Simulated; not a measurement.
Molecular dynamics of Sr2GdRuO6

Input:

```yaml
crystal:
  lattice:
    - [6.113208, 0.0, 0.0]
    - [0.0, 6.113208, 0.0]
    - [0.0, 0.0, 8.847143]
  atoms:
    - { symbol: Sr, position: [0.03039739, 0.46139621, 0.2576458] }
    - { symbol: Sr, position: [0.5166527, -0.04667593, 0.22952322] }
    - { symbol: Gd, position: [-0.01114384, 0.01034078, 0.03090434] }
    - { symbol: Ru, position: [-0.01623212, -0.05462024, 0.49419443] }
    - { symbol: O, position: [-0.03004299, -0.06729374, 0.75097615] }
    - { symbol: O, position: [0.00578979, 7.255e-05, 0.26981355] }
    - { symbol: O, position: [0.65787442, 0.19869859, -0.01555066] }
    - { symbol: O, position: [0.67997202, 0.22855423, 0.41890219] }
    - { symbol: O, position: [0.17690892, 0.30919245, 0.00995475] }
    - { symbol: O, position: [0.24624535, 0.01794273, 0.50486992] }
    - { symbol: Sr, position: [0.5213886, -0.00031603, 0.76399893] }
    - { symbol: Sr, position: [0.02430607, 0.55434772, 0.79484404] }
    - { symbol: Gd, position: [0.47200666, 0.50132146, 0.49122889] }
    - { symbol: Ru, position: [0.46565684, 0.48866271, 0.01943827] }
    - { symbol: O, position: [0.41393793, 0.37991646, 0.24015187] }
    - { symbol: O, position: [0.42462038, 0.40404003, 0.72537649] }
    - { symbol: O, position: [0.17378946, 0.66091137, 0.47605401] }
    - { symbol: O, position: [0.32181892, 0.76712066, 0.03575964] }
    - { symbol: O, position: [0.74027879, 0.79165591, 0.49463632] }
    - { symbol: O, position: [0.84394519, 0.71293754, 0.02757274] }
basis:
  ecutwfc: 420.0
kpoints:
  mp_grid: { grid: [2, 2, 1] }
hamiltonian:
  xc: pbesol
scf:
  occupations: { method: fermi_dirac, width: 0.24 }
  lower_state_search: "off"
md:
  timestep: 1
  n_steps: 80
  ensemble: npt_langevin
  temperature: 1960.0
  initial_velocities: maxwell_boltzmann
  seed: 647485
  friction: 0.01
  pressure: 5.0
  fix_cell: [shape]
```

Launched with:

```bash
$ dft run input.yaml --threads 1 --pin off --max-ram 3072MiB --backend cpu --events-out ev --progress --plain --runs-dir out
```

It goes on from the last frame of an earlier run, with new velocities.

Output, in part (step lines):

```
md step     0: t =     0.00 fs  T =  1862.0 K  F+E_penalty+E_count = -50785.40453275 eV  E_kin = 4.813642 eV  conserved = -50771.25254720 eV  P_inst = -6.0264 GPa  V = 330.6293 Å³  selection 1  (25 SCF iters)
md step     1: t =     1.00 fs  T =  1747.9 K  F+E_penalty+E_count = -50785.38863614 eV  E_kin = 4.518791 eV  conserved = -50771.25263603 eV  P_inst = -6.2450 GPa  V = 330.6285 Å³  selection 1  (20 SCF iters)
md step     2: t =     2.00 fs  T =  1678.2 K  F+E_penalty+E_count = -50785.39299991 eV  E_kin = 4.338372 eV  conserved = -50771.25285771 eV  P_inst = -6.4742 GPa  V = 330.6161 Å³  selection 1  (21 SCF iters)
md step     3: t =     3.00 fs  T =  1698.1 K  F+E_penalty+E_count = -50785.42440271 eV  E_kin = 4.389890 eV  conserved = -50771.25320887 eV  P_inst = -6.6485 GPa  V = 330.5419 Å³  selection 1  (21 SCF iters)
md step     4: t =     4.00 fs  T =  1707.1 K  F+E_penalty+E_count = -50785.48462068 eV  E_kin = 4.413078 eV  conserved = -50771.25368701 eV  P_inst = -6.8641 GPa  V = 330.3916 Å³  selection 1  (21 SCF iters)
md step     5: t =     5.00 fs  T =  1767.2 K  F+E_penalty+E_count = -50785.55827735 eV  E_kin = 4.568472 eV  conserved = -50771.25405584 eV  P_inst = -7.0516 GPa  V = 330.1891 Å³  selection 1  (13 SCF iters)
md step     6: t =     6.00 fs  T =  1869.7 K  F+E_penalty+E_count = -50785.63038988 eV  E_kin = 4.833516 eV  conserved = -50771.25473051 eV  P_inst = -7.1980 GPa  V = 329.9198 Å³  selection 1  (14 SCF iters)
md step     7: t =     7.00 fs  T =  1988.3 K  F+E_penalty+E_count = -50785.69519400 eV  E_kin = 5.140087 eV  conserved = -50771.25475040 eV  P_inst = -7.3109 GPa  V = 329.6073 Å³  selection 1  (14 SCF iters)
[... lines left out ...]
```

The steps, from the saved trajectory:

| time (fs) | T (K) | potential energy less start (eV) | conserved less start (meV/atom) | P (GPa) | volume (Å³) |
| --- | --- | --- | --- | --- | --- |
| 0.0 | 1862 | 0.000 | 0.00 | -6.0 | 330.6 |
| 2.0 | 1678 | 0.012 | -0.02 | -6.5 | 330.6 |
| 4.0 | 1707 | -0.080 | -0.06 | -6.9 | 330.4 |
| 6.0 | 1870 | -0.226 | -0.11 | -7.2 | 329.9 |
| 8.0 | 1992 | -0.347 | -0.13 | -7.5 | 329.3 |
| 10.0 | 2100 | -0.402 | -0.17 | -7.7 | 328.7 |
| 12.0 | 2014 | -0.396 | -0.15 | -7.9 | 327.8 |
| 14.0 | 1938 | -0.363 | -0.10 | -7.8 | 326.5 |
| 16.0 | 1962 | -0.306 | -0.08 | -7.3 | 325.0 |
| 18.0 | 1779 | -0.268 | -0.05 | -7.0 | 323.4 |
| 20.0 | 1788 | -0.287 | -0.05 | -6.3 | 321.2 |
| 22.0 | 1724 | -0.399 | -0.05 | -5.7 | 318.8 |
| 24.0 | 1688 | -0.560 | -0.07 | -5.0 | 316.1 |
| 26.0 | 1761 | -0.721 | -0.08 | -4.1 | 313.2 |
| 28.0 | 1763 | -0.891 | -0.09 | -3.2 | 310.2 |
| 30.0 | 1927 | -1.084 | -0.13 | -2.0 | 307.0 |
| 32.0 | 1916 | -1.298 | -0.11 | -0.8 | 303.6 |
| 34.0 | 1952 | -1.496 | -0.12 | 0.4 | 300.4 |
| 36.0 | 2078 | -1.625 | -0.17 | 2.0 | 297.2 |
| 38.0 | 2155 | -1.694 | -0.20 | 3.7 | 294.2 |
| 40.0 | 2152 | -1.710 | -0.13 | 5.4 | 291.3 |
| 42.0 | 2140 | -1.713 | -0.07 | 7.1 | 288.6 |
| 44.0 | 2073 | -1.766 | -0.01 | 8.5 | 285.9 |
| 46.0 | 2468 | -2.030 | -0.03 | 9.6 | 283.5 |
| 48.0 | 2594 | -2.438 | -0.05 | 10.1 | 281.3 |
| 50.0 | 2749 | -3.008 | -0.06 | 9.8 | 279.5 |
| 52.0 | 3053 | -3.672 | -0.13 | 9.3 | 277.8 |
| 54.0 | 3317 | -4.270 | -0.24 | 8.6 | 276.2 |
| 56.0 | 3295 | -4.774 | -0.26 | 7.6 | 274.8 |
| 58.0 | 3323 | -5.073 | -0.25 | 7.0 | 273.6 |
| 60.0 | 3299 | -5.163 | -0.22 | 6.7 | 272.6 |
| 62.0 | 3525 | -5.108 | -0.18 | 6.9 | 271.9 |
| 64.0 | 3361 | -4.911 | -0.12 | 7.0 | 271.3 |
| 66.0 | 3257 | -4.657 | -0.08 | 7.4 | 271.0 |
| 68.0 | 3147 | -4.436 | -0.07 | 7.6 | 270.9 |
| 70.0 | 2897 | -4.273 | -0.03 | 7.7 | 271.0 |
| 72.0 | 2801 | -4.164 | -0.01 | 7.8 | 271.1 |
| 74.0 | 2659 | -4.128 | -0.01 | 7.8 | 271.3 |
| 76.0 | 2753 | -4.172 | -0.06 | 7.9 | 271.6 |
| 78.0 | 2658 | -4.189 | -0.11 | 7.7 | 272.1 |
| 80.0 | 2643 | -4.176 | -0.13 | 7.7 | 272.5 |

The run went to its last step. The conserved energy stayed within 0.28 meV per atom of its start (net change -0.13 meV per atom), so the integration is sound. The mean temperature of the second half is 47 % above the set value. A run of 0.08 ps of so small a system gives no equilibrium averages. Spin polarisation was left off. Limits of this set-up: coarse k mesh, magnetic elements without spin. The cell's volume went from 331 to 272 Å³.

Mean squared displacements from the first frame to the last, about the centre of mass, the cell's change included: Sr 0.21 Å², Gd 0.08 Å², Ru 0.12 Å², O 0.52 Å².

Last frame:

```xyz
20
Lattice="5.7316 0.0000 0.0000 0.0000 5.7316 0.0000 0.0000 0.0000 8.2949" Properties=species:S:1:pos:R:3
Sr -0.228 2.674 2.273
Sr 2.866 -0.071 2.150
Gd -0.040 -0.004 0.063
Ru -0.231 -0.080 4.194
O 0.094 0.006 6.143
O 0.237 -0.167 2.322
O 3.993 1.164 0.305
O 4.175 1.182 3.837
O 1.307 1.749 -0.031
O 1.148 1.295 4.187
Sr 2.937 -0.414 6.072
Sr 0.263 3.144 6.712
Gd 2.840 2.568 4.220
Ru 2.844 2.569 -0.009
O 2.641 3.087 1.905
O 3.108 3.216 6.609
O 0.982 3.866 4.446
O 1.930 4.615 0.119
O 4.088 4.269 3.663
O 4.617 3.967 -0.021
```

Time of the run: 20 min on 1 thread of Arm Neoverse V1 (shared host), peak memory 0.84 GiB.
